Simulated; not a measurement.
# TaNO: one candidate structure, part 2 of 3

Aim: relax TaNO from this start, structure listed in a database for this formula (P2_1/c, No. 14), and see where it ends.

DFT PBE, scalar-relativistic, plane waves, PAW. The steps go on from the part before.

### Step 4. The relaxation

Input file input.yaml:

```yaml
crystal:
  lattice:
    - [5.0025032738, 0.0, 0.0]
    - [0.0, 5.0663404159, 0.0]
    - [-0.8731696436, 0.0, 5.1427697851]
  atoms:
    - { symbol: Ta, position: [0.2934843872, 0.454613081, 0.7160841376] }
    - { symbol: Ta, position: [0.7065156128, 0.954613081, 0.7839158624] }
    - { symbol: Ta, position: [0.7065156128, 0.545386919, 0.2839158624] }
    - { symbol: Ta, position: [0.2934843872, 0.045386919, 0.2160841376] }
    - { symbol: "N", position: [0.443675951, 0.7439838162, 0.9791065146] }
    - { symbol: "N", position: [0.556324049, 0.2439838162, 0.5208934854] }
    - { symbol: "N", position: [0.556324049, 0.2560161838, 0.0208934854] }
    - { symbol: "N", position: [0.443675951, 0.7560161838, 0.4791065146] }
    - { symbol: O, position: [0.0620423584, 0.3256208563, 0.346890537] }
    - { symbol: O, position: [0.9379576416, 0.8256208563, 0.153109463] }
    - { symbol: O, position: [0.9379576416, 0.6743791437, 0.653109463] }
    - { symbol: O, position: [0.0620423584, 0.1743791437, 0.846890537] }
basis:
  ecutwfc: 420
kpoints:
  mp_grid: { grid: [6, 6, 6] }
hamiltonian:
  xc: pbe
scf:
  occupations: { method: gaussian, width: 0.02 }
output:
  forces: true
  stress: true
  eigenvalues: true
relax:
  adjacent_minimum: "off"
  f_tol: 0.01
  max_steps: 80
  cell: { stress_tol: 0.05 }
```

Started as:

```console
> dft run input.yaml --threads 1 --pin off --max-ram 2560MiB --backend cpu --events-out ev --progress --plain --runs-dir out
```

Output:

```text
Warning: RAYON_NUM_THREADS=1 ignored (pool sized by the plan → 1); use --threads N
Engine: dft, aarch64-unknown-linux-gnu
Pseudopotentials: kind: paw
Pseudopotential: Ta, paw, valence charge 13, recommended cutoff 420 eV (normal), Ta.paw
Pseudopotential: N, paw, valence charge 5, recommended cutoff 420 eV (normal), N.paw
Pseudopotential: O, paw, valence charge 6, recommended cutoff 420 eV (normal), O.paw
Functional definition: PBE
  parameter kappa = 0.804
  parameter beta = 0.06672455060314922
  exchange = pbe_x(kappa = kappa, mu = beta*pi^2/3)
  correlation = pbe_c(beta = beta)
Crystal: 12 atoms, lattice volume = 130.340 Å³
Basis set: ecut = 420 eV, 2549 PW (Γ), exchange–correlation on 72×72×72 points (8 copies of the dense FFT grid, shifted against one another)
Bands: 60, of which v1, the nominal top of the filled ones, is band 48 counted from 1 (47 counted from 0)
Symmetry: 4 space group operations
Space group: P21/c (ITA 14), of the structure as read, at distance tolerance 5.1e-5 Å
k-points: 80 of 216
Non-local potential: Ta, projectors of the file, l = 0: 3, l = 1: 2, l = 2: 2, l = 3: 1
Non-local potential: N, projectors of the file, l = 0: 2, l = 1: 2, l = 2: 1
Non-local potential: O, projectors of the file, l = 0: 2, l = 1: 2, l = 2: 1
PAW form: soft (Blöchl's): semilocal exchange-correlation on the pseudo side does not see the compensation charge
PAW one-centre angular grid: Ta, 590 points (default); XC on 64 Gauss nodes
PAW one-centre angular grid: N, 110 points (default); XC on 64 Gauss nodes
PAW one-centre angular grid: O, 110 points (default); XC on 64 Gauss nodes
Initial density: superposition of atomic densities (neutral atoms: chi_scale 0, normalization atom), corrected by the library's trained network
Initial wavefunctions: pseudopotential atomic-orbital guess
Functional: x = pbe(κ = 0.804, μ = 0.2195149727645171), c = pbe(β = 0.06672455060314922)
SCF iter   1: F=—  HF=-43547.815155 eV  |F-HF|=—  |Δ(HF+E_count)|=         —  Δρ=4.37e-3  dr2=8.46e-3  ethr=1.77e-3  ⟨swp⟩=6.3  Hψ=18241  notcnv=0  defer=39
preconditioner: auto → Resta (q_TF=auto, 2.593 Å⁻¹)  ε∞=7.1  [insulator: Δε(μ)=1.943 eV  Ē_g=10.578 eV  σ=0.020 eV  W_gap=1.00  n_scr=34 (ndim 8)  ℏωp=26.0 eV  f_vac=0.014  D(μ)=0.00/eV (n_scr^D=0)  ε∞_Penn≈7.1]
SCF iter   2: F=—  HF=-43547.820920 eV  |F-HF|=—  |Δ(HF+E_count)|=   5.76e-3  Δρ=2.38e-3  dr2=1.98e-3  ethr=8.81e-6  ⟨swp⟩=2.0  Hψ=9139  notcnv=0  defer=451
SCF iter   3: F=—  HF=-43547.823909 eV  |F-HF|=—  |Δ(HF+E_count)|=   2.99e-3  Δρ=1.02e-3  dr2=5.75e-4  ethr=2.06e-6  ⟨swp⟩=2.0  Hψ=6865  notcnv=0  defer=451
SCF iter   4: F=—  HF=-43547.824508 eV  |F-HF|=—  |Δ(HF+E_count)|=   5.99e-4  Δρ=1.35e-4  dr2=1.70e-5  ethr=5.99e-7  ⟨swp⟩=2.0  Hψ=6538  notcnv=0  defer=451
SCF iter   5: F=—  HF=-43547.824683 eV  |F-HF|=—  |Δ(HF+E_count)|=   1.75e-4  Δρ=4.56e-5  dr2=2.34e-6  ethr=1.77e-8  ⟨swp⟩=2.0  Hψ=6909  notcnv=0  defer=451
SCF iter   6: F=—  HF=-43547.824683 eV  |F-HF|=—  |Δ(HF+E_count)|=   2.19e-7  Δρ=1.39e-5  dr2=2.67e-7  ethr=2.44e-9  ⟨swp⟩=2.0  Hψ=6909  notcnv=0  defer=451
SCF iter   7: F=-43547.824683 eV  HF=-43547.824683 eV  |F-HF|=2.86e-8  |Δ(HF+E_count)|=   2.35e-8  Δρ=7.03e-6  dr2=7.20e-8  ethr=1.04e-10  ⟨swp⟩=11.7  Hψ=20219  notcnv=0
SCF 1 converged in 7 iterations: F = -43547.824683 eV  dr2 = 7.20e-8
relax step   1: F+E_penalty+E_count = -43547.82468322 eV  Δ(F+E_penalty+E_count) = +0.000e0 eV  max|allowed force component| = 3.045e-2 eV/Å  Δτ_max = 0.0000 Å  P = -0.009 GPa  Ω = 130.340 Å³  (7 SCF iters, dr2 threshold 1.00e-7 eV, accepted)
Crystal: 12 atoms, lattice volume = 130.388 Å³
Basis set: ecut = 420 eV, 2551 PW (Γ), exchange–correlation on 72×72×72 points (8 copies of the dense FFT grid, shifted against one another)
Initial density: handed on by an earlier stage of this run
Initial wavefunctions: those handed on with the density
iter 1 solved again at ethr=1.18e-7 eV; its pass at ethr=3.10e-3 eV (dr2=1.13e-4 eV) is discarded
SCF iter   1: F=—  HF=-43547.823739 eV  |F-HF|=—  |Δ(HF+E_count)|=         —  Δρ=4.10e-4  dr2=8.10e-5  ethr=1.18e-7  ⟨swp⟩=3.5  Hψ=22952  notcnv=0  defer=2
preconditioner: auto → Resta (q_TF=auto, 2.593 Å⁻¹)  ε∞=7.0  [insulator: Δε(μ)=1.957 eV  Ē_g=10.591 eV  σ=0.020 eV  W_gap=1.00  n_scr=34 (ndim 8)  ℏωp=26.0 eV  f_vac=0.014  D(μ)=0.00/eV (n_scr^D=0)  ε∞_Penn≈7.0]
SCF iter   2: F=—  HF=-43547.823925 eV  |F-HF|=—  |Δ(HF+E_count)|=   1.85e-4  Δρ=2.30e-4  dr2=2.87e-5  ethr=8.44e-8  ⟨swp⟩=1.1  Hψ=4804  notcnv=0
SCF iter   3: F=—  HF=-43547.823939 eV  |F-HF|=—  |Δ(HF+E_count)|=   1.43e-5  Δρ=7.24e-5  dr2=5.95e-6  ethr=2.99e-8  ⟨swp⟩=2.0  Hψ=6614  notcnv=0
SCF iter   4: F=—  HF=-43547.823939 eV  |F-HF|=—  |Δ(HF+E_count)|=   3.65e-7  Δρ=2.14e-5  dr2=6.47e-7  ethr=6.20e-9  ⟨swp⟩=2.0  Hψ=7322  notcnv=0
SCF iter   5: F=-43547.823939 eV  HF=-43547.823939 eV  |F-HF|=8.83e-9  |Δ(HF+E_count)|=   2.36e-7  Δρ=4.91e-6  dr2=4.22e-8  ethr=3.38e-10  ⟨swp⟩=8.9  Hψ=20625  notcnv=0
SCF 2 converged in 5 iterations: F = -43547.823939 eV  dr2 = 4.22e-8
relax step   2: F+E_penalty+E_count = -43547.82393878 eV  Δ(F+E_penalty+E_count) = +7.444e-4 eV  max|allowed force component| = 1.615e-2 eV/Å  Δτ_max = 0.0024 Å  P = -0.004 GPa  Ω = 130.388 Å³  energy of the carried Pulay correction = -2.024e-4 eV  (5 SCF iters, dr2 threshold 3.25e-7 eV, rejected (line search))
Crystal: 12 atoms, lattice volume = 130.361 Å³
iter 1 solved again at ethr=4.43e-8 eV; its pass at ethr=3.10e-3 eV (dr2=4.26e-5 eV) is discarded
SCF iter   1: F=—  HF=-43547.824828 eV  |F-HF|=—  |Δ(HF+E_count)|=         —  Δρ=2.43e-4  dr2=3.02e-5  ethr=4.43e-8  ⟨swp⟩=4.0  Hψ=22063  notcnv=0  defer=1
preconditioner: auto → Resta (q_TF=auto, 2.593 Å⁻¹)  ε∞=7.0  [insulator: Δε(μ)=1.954 eV  Ē_g=10.591 eV  σ=0.020 eV  W_gap=1.00  n_scr=34 (ndim 8)  ℏωp=26.0 eV  f_vac=0.013  D(μ)=0.00/eV (n_scr^D=0)  ε∞_Penn≈7.0]
SCF iter   2: F=—  HF=-43547.825000 eV  |F-HF|=—  |Δ(HF+E_count)|=   1.72e-4  Δρ=1.38e-4  dr2=1.09e-5  ethr=3.15e-8  ⟨swp⟩=1.0  Hψ=4800  notcnv=0
SCF iter   3: F=—  HF=-43547.825006 eV  |F-HF|=—  |Δ(HF+E_count)|=   5.89e-6  Δρ=3.23e-5  dr2=1.27e-6  ethr=1.13e-8  ⟨swp⟩=2.0  Hψ=6764  notcnv=0
SCF iter   4: F=—  HF=-43547.825006 eV  |F-HF|=—  |Δ(HF+E_count)|=   1.17e-8  Δρ=1.27e-5  dr2=2.16e-7  ethr=1.32e-9  ⟨swp⟩=2.0  Hψ=7351  notcnv=0
SCF iter   5: F=—  HF=-43547.825006 eV  |F-HF|=—  |Δ(HF+E_count)|=   5.44e-8  Δρ=3.91e-6  dr2=2.40e-8  ethr=2.25e-10  ⟨swp⟩=2.0  Hψ=6601  notcnv=0
SCF iter   6: F=—  HF=-43547.825006 eV  |F-HF|=—  |Δ(HF+E_count)|=   7.87e-9  Δρ=1.81e-6  dr2=5.50e-9  ethr=2.50e-11  ⟨swp⟩=2.0  Hψ=7072  notcnv=0
SCF iter   7: F=—  HF=-43547.825006 eV  |F-HF|=—  |Δ(HF+E_count)|=   1.19e-9  Δρ=3.89e-7  dr2=3.09e-10  ethr=5.73e-12  ⟨swp⟩=2.0  Hψ=6628  notcnv=0
SCF iter   8: F=-43547.825006 eV  HF=-43547.825006 eV  |F-HF|=7.28e-12  |Δ(HF+E_count)|=  2.84e-10  Δρ=9.35e-8  dr2=1.23e-11  ethr=1.00e-12  ⟨swp⟩=10.4  Hψ=22335  notcnv=0
SCF 3 converged in 8 iterations: F = -43547.825006 eV  dr2 = 1.23e-11
relax step   3: F+E_penalty+E_count = -43547.82500562 eV  Δ(F+E_penalty+E_count) = -3.224e-4 eV  max|allowed force component| = 2.059e-2 eV/Å  Δτ_max = 0.0012 Å  P = -0.002 GPa  Ω = 130.361 Å³  energy of the carried Pulay correction = -8.803e-5 eV  (8 SCF iters, accepted)
[... 9 lines left out ...]
relax step   4: F+E_penalty+E_count = -43547.82503976 eV  Δ(F+E_penalty+E_count) = -3.415e-5 eV  max|allowed force component| = 2.036e-2 eV/Å  Δτ_max = 0.0027 Å  P = +0.005 GPa  Ω = 130.363 Å³  energy of the carried Pulay correction = -9.807e-5 eV  (5 SCF iters, dr2 threshold 2.65e-8 eV, accepted)
[... 9 lines left out ...]
relax step   5: F+E_penalty+E_count = -43547.82468497 eV  Δ(F+E_penalty+E_count) = +3.548e-4 eV  max|allowed force component| = 4.493e-2 eV/Å  Δτ_max = 0.0035 Å  P = -0.095 GPa  Ω = 130.417 Å³  energy of the carried Pulay correction = -3.248e-4 eV  (5 SCF iters, dr2 threshold 2.59e-8 eV, rejected (line search))
[... 12 lines left out ...]
relax step   6: F+E_penalty+E_count = -43547.82504166 eV  Δ(F+E_penalty+E_count) = -1.894e-6 eV  max|allowed force component| = 1.442e-2 eV/Å  Δτ_max = 0.0017 Å  P = -0.009 GPa  Ω = 130.381 Å³  energy of the carried Pulay correction = -1.719e-4 eV  (8 SCF iters, accepted)
[... 10 lines left out ...]
relax step   7: F+E_penalty+E_count = -43547.82505166 eV  Δ(F+E_penalty+E_count) = -1.000e-5 eV  max|allowed force component| = 2.505e-3 eV/Å  Δτ_max = 0.0007 Å  P = +0.001 GPa  Ω = 130.382 Å³  energy of the carried Pulay correction = -1.772e-4 eV  (6 SCF iters, dr2 threshold 1.30e-8 eV, accepted)
Initial wavefunctions: pseudopotential atomic-orbital guess (no wavefunctions were taken with the density)
iter 1 solved again at ethr=7.79e-8 eV; its pass at ethr=3.10e-3 eV (dr2=7.48e-5 eV) is discarded
SCF iter   1: F=—  HF=-43547.824951 eV  |F-HF|=—  |Δ(HF+E_count)|=         —  Δρ=3.67e-5  dr2=5.04e-8  ethr=7.79e-8  ⟨swp⟩=4.0  Hψ=33312  notcnv=0
SCF iter   2: F=—  HF=-43547.825142 eV  |F-HF|=—  |Δ(HF+E_count)|=   1.91e-4  Δρ=1.86e-5  dr2=1.37e-8  ethr=5.25e-11  ⟨swp⟩=3.0  Hψ=9724  notcnv=0
SCF iter   3: F=—  HF=-43547.825146 eV  |F-HF|=—  |Δ(HF+E_count)|=   3.87e-6  Δρ=1.74e-6  dr2=2.33e-9  ethr=1.43e-11  ⟨swp⟩=2.0  Hψ=7356  notcnv=0
SCF iter   4: F=-43547.825146 eV  HF=-43547.825146 eV  |F-HF|=6.55e-11  |Δ(HF+E_count)|=   6.51e-9  Δρ=3.31e-7  dr2=7.01e-11  ethr=1.00e-12  ⟨swp⟩=4.0  Hψ=19305  notcnv=0
SCF 8 converged in 4 iterations: F = -43547.825146 eV  dr2 = 7.01e-11
relax step   8: F+E_penalty+E_count = -43547.82514582 eV  Δ(F+E_penalty+E_count) = -9.416e-5 eV  max|allowed force component| = 2.517e-3 eV/Å  Δτ_max = 0.0000 Å  P = +0.003 GPa  Ω = 130.382 Å³  stress off target by 1.48e-2 GPa  SCF on the basis re-selected at this cell (its energy is not comparable with the rows above)  (4 SCF iters)
basis re-selected at this cell: Δ(F+E_penalty+E_count) = -9.416e-5 eV, ΔP = +0.002 GPa vs the last step (what re-selecting the basis moved, of the pressure what is left beyond the Pulay correction that the steps carried, after the strain that the cell walked since its last selection, with what the two solves' SCF thresholds leave and, on support functions, any second-order correction that the steps lacked; it is no measure of the basis error at this ecutwfc). This SCF's stress stands 1.48e-2 GPa from its target on what of the cell is left free (relax.cell.stress_tol is 5.00e-2 GPa) and its largest allowed force component is 2.52e-3 eV/Å (relax.f_tol is 1.00e-2 eV/Å): within both
SCF converged after 4 iterations
Free energy (F): -43547.825146 eV
Harris-Foulkes:  -43547.825146 eV  (|F-HF|=6.55e-11)
Internal energy: -43547.825146 eV  (E = F + TS)
E sigma→0 (E₀):  -43547.825146 eV
Fermi energy:    14.133034 eV
--- Per-component energies (eV) ---
  E_band       = -507.285992
  E_kinetic    = 2682.670246
  E_local      = -4583.936044  (includes V_loc(G=0)·N_el)
  E_nonlocal   = 429.630910
  E_hartree    = 1566.802407
  E_xc         = -1409.472581
  E_vxc        = -1498.606199  (∫ρ·V_xc dr)
  E_paw        = -34727.330803  (= ΣΔE_a)
  E_vpaw       = -670.660497  (= ΣTr[D̂ρ^β])
  E_aug_tail   = 0.010905  (compensation charges beyond the density's cutoff)
  E_ewald      = -7506.200186
  E_smearing   = -0.000000  (= −TS)
  E_closure    = -0.000000  (closes the sum)
  Σ components = -43547.825146   (vs F -43547.825146, Δ=0.00e0)
--- Forces (eV/Å), atoms counted from 1 ---
  atom   1  Ta     0.00065192     0.00155938     0.00017270
  atom   2  Ta    -0.00065192     0.00155938    -0.00017270
  atom   3  Ta    -0.00065192    -0.00155938    -0.00017270
  atom   4  Ta     0.00065192    -0.00155938     0.00017270
  atom   5  N     -0.00251653    -0.00010625    -0.00085453
  atom   6  N      0.00251653    -0.00010625     0.00085453
  atom   7  N      0.00251653     0.00010625     0.00085453
  atom   8  N     -0.00251653     0.00010625    -0.00085453
  atom   9  O      0.00073670    -0.00004154     0.00070524
  atom  10  O     -0.00073670    -0.00004154    -0.00070524
  atom  11  O     -0.00073670     0.00004154    -0.00070524
  atom  12  O      0.00073670     0.00004154     0.00070524
  max |Σ_I F_I| component: 0.00e0 eV/Å
--- Stress (GPa, compression-positive) ---
        0.004195       0.000000      -0.004554
        0.000000      -0.008517       0.000000
       -0.004554       0.000000       0.012792
  P = ⅓ Tr σ = 0.0028 GPa (0.028 kbar)
--- Band table (eV; the first three rows and the last of 80) ---
  k-point 0: bands = ["-54.7738", "-54.7553", "-54.7540", "-54.7524", "-21.5098", "-21.4736", "-21.4604", "-21.3406", "-21.3292", "-21.2557", "-21.2406", "-21.2091", "-21.2047", "-21.1801", "-21.1142", "-21.1027", "-5.2553", "-4.2308", "-4.2007", "-4.1777", "-0.8004", "0.2133", "0.3317", "0.4945", "6.4847", "6.6094", "7.4446", "7.4599", "7.6661", "7.8045", "8.5119", "8.8630", "9.0697", "9.3355", "9.6202", "9.6657", "10.4214", "10.6125", "10.7838", "11.0061", "11.7369", "11.7789", "12.1514", "12.1550", "12.4597", "12.4766", "12.8595", "13.1408", "15.3433", "15.9365", "16.2098", "16.3285", "17.0039", "17.2392", "17.7291", "17.8984", "18.0911", "18.5393", "19.3792", "19.5999"]
  k-point 1: bands = ["-54.7725", "-54.7567", "-54.7538", "-54.7525", "-21.4978", "-21.4583", "-21.4554", "-21.3684", "-21.3173", "-21.2642", "-21.2367", "-21.2162", "-21.1998", "-21.1716", "-21.1206", "-21.1169", "-5.1813", "-4.3190", "-4.2167", "-4.1161", "-0.7767", "0.0774", "0.3390", "0.4856", "6.5886", "6.7496", "7.5022", "7.5474", "7.8236", "7.9582", "8.4606", "8.8175", "8.8226", "9.4256", "9.6373", "9.7463", "10.2926", "10.4916", "10.7982", "11.1101", "11.4462", "11.6179", "12.0062", "12.0901", "12.1177", "12.5394", "12.9217", "13.0326", "15.5585", "15.9274", "16.1624", "16.6186", "16.9951", "17.3441", "17.7989", "17.7992", "18.3302", "18.5593", "19.5438", "19.6120"]
  k-point 2: bands = ["-54.7692", "-54.7601", "-54.7534", "-54.7527", "-21.4665", "-21.4485", "-21.4289", "-21.3720", "-21.3531", "-21.2494", "-21.2460", "-21.2258", "-21.1926", "-21.1809", "-21.1404", "-21.1241", "-4.9862", "-4.5033", "-4.1784", "-4.1010", "-0.6887", "-0.2180", "0.3619", "0.4488", "6.9047", "7.1283", "7.5418", "7.6234", "8.0537", "8.2689", "8.4535", "8.6235", "8.6322", "9.6519", "9.6578", "9.8495", "10.1748", "10.2911", "10.6645", "10.8552", "11.1215", "11.1726", "11.6456", "11.7304", "12.1182", "12.3352", "13.0294", "13.0361", "15.8197", "16.0844", "16.1206", "16.6913", "17.3047", "17.5427", "17.8086", "17.8543", "18.6632", "18.6655", "19.4235", "19.6517"]
  k-point 79: bands = ["-54.7602", "-54.7602", "-54.7575", "-54.7575", "-21.4852", "-21.4852", "-21.4842", "-21.4842", "-21.2458", "-21.2458", "-21.1780", "-21.1780", "-21.1711", "-21.1711", "-21.1511", "-21.1511", "-4.6207", "-4.6207", "-4.2370", "-4.2370", "-0.1144", "-0.1144", "-0.1078", "-0.1078", "7.5018", "7.5018", "8.0488", "8.0488", "8.0965", "8.0965", "8.8238", "8.8238", "9.3948", "9.3948", "9.8087", "9.8087", "10.1895", "10.1895", "10.5432", "10.5432", "11.1620", "11.1620", "11.5003", "11.5003", "11.6651", "11.6651", "12.2387", "12.2387", "15.7631", "15.7631", "16.0709", "16.0709", "17.0047", "17.0047", "17.2213", "17.2213", "18.6736", "18.6736", "19.1906", "19.1906"]
--- Relaxed structure (7 steps of the walk, 5 accepted, 1 SCFs on fresh bases) ---
  F+E_penalty+E_count = -43547.82514582 eV   max|allowed force component| = 2.517e-3 eV/Å   (the final SCF, on the basis selected at the relaxed cell)
  cell:  # Å, volume = 130.3820 Å³
    - [5.004167119969821, 0.0, -0.003729827996089702]
    - [0.0, 5.062429347428812, 0.0]
    - [-0.8772944718229196, 0.0, 5.147329803920556]
  atoms:
    - { symbol: Ta, position: [0.29361714646930714, 0.45407104663577175, 0.7161848431624189] }
    - { symbol: Ta, position: [0.7063828535306927, 0.954071046635772, 0.7838151568375812] }
    - { symbol: Ta, position: [0.7063828535306927, 0.5459289533642282, 0.2838151568375811] }
    - { symbol: Ta, position: [0.2936171464693072, 0.04592895336422812, 0.21618484316241893] }
    - { symbol: N, position: [0.44379007130860193, 0.7440402208075538, 0.9789288525388977] }
    - { symbol: N, position: [0.5562099286913978, 0.24404022080755397, 0.5210711474611023] }
    - { symbol: N, position: [0.5562099286913978, 0.25595977919244595, 0.021071147461102287] }
    - { symbol: N, position: [0.44379007130860204, 0.755959779192446, 0.4789288525388978] }
    - { symbol: O, position: [0.06210838445645993, 0.3251432774711153, 0.3475030743685707] }
    - { symbol: O, position: [0.9378916155435398, 0.8251432774711156, 0.15249692563142933] }
    - { symbol: O, position: [0.93789161554354, 0.6748567225288844, 0.6524969256314294] }
    - { symbol: O, position: [0.06210838445645994, 0.17485672252888448, 0.847503074368571] }
```

It took 5.4 min on 1 thread of Arm Neoverse V1, shared host; peak memory 0.69 GiB.

Relaxation path:

```csv
step,E - E(step 1) (eV/cell),largest force component (eV/Å),pressure (GPa),volume (Å³)
1,0.0000,0.0305,-0.01,130.34
2,0.0007,0.0162,0.00,130.39
3,-0.0003,0.0206,0.00,130.36
4,-0.0004,0.0204,0.01,130.36
5,0.0000,0.0449,-0.10,130.42
6,-0.0004,0.0144,-0.01,130.38
7,-0.0004,0.0025,0.00,130.38
8,-0.0005,0.0025,0.00,130.38
```

Step 1 is the start. Step 8 repeats the geometry before it on a plane-wave basis chosen anew for that cell, so its energy need not be comparable with the rows above. Steps 2, 5 were tried and not accepted.

|  | before | after | change |
| --- | --- | --- | --- |
| a (Å) | 5.003 | 5.004 | 0.0 % |
| b (Å) | 5.066 | 5.062 | -0.1 % |
| c (Å) | 5.216 | 5.222 | +0.1 % |
| β (°) | 99.64 | 99.72 | +0.1 % |
| volume (Å³/atom) | 10.86 | 10.87 | 0.0 % |
| shortest distance (Å) | 2.021 | 2.020 | -0.1 % |
| space group (0.01 Å) | P2_1/c | P2_1/c | same |

The run keeps the 4 symmetry operations of the start, so it could not have lowered the symmetry.

(Continued in part 3 of 3.)
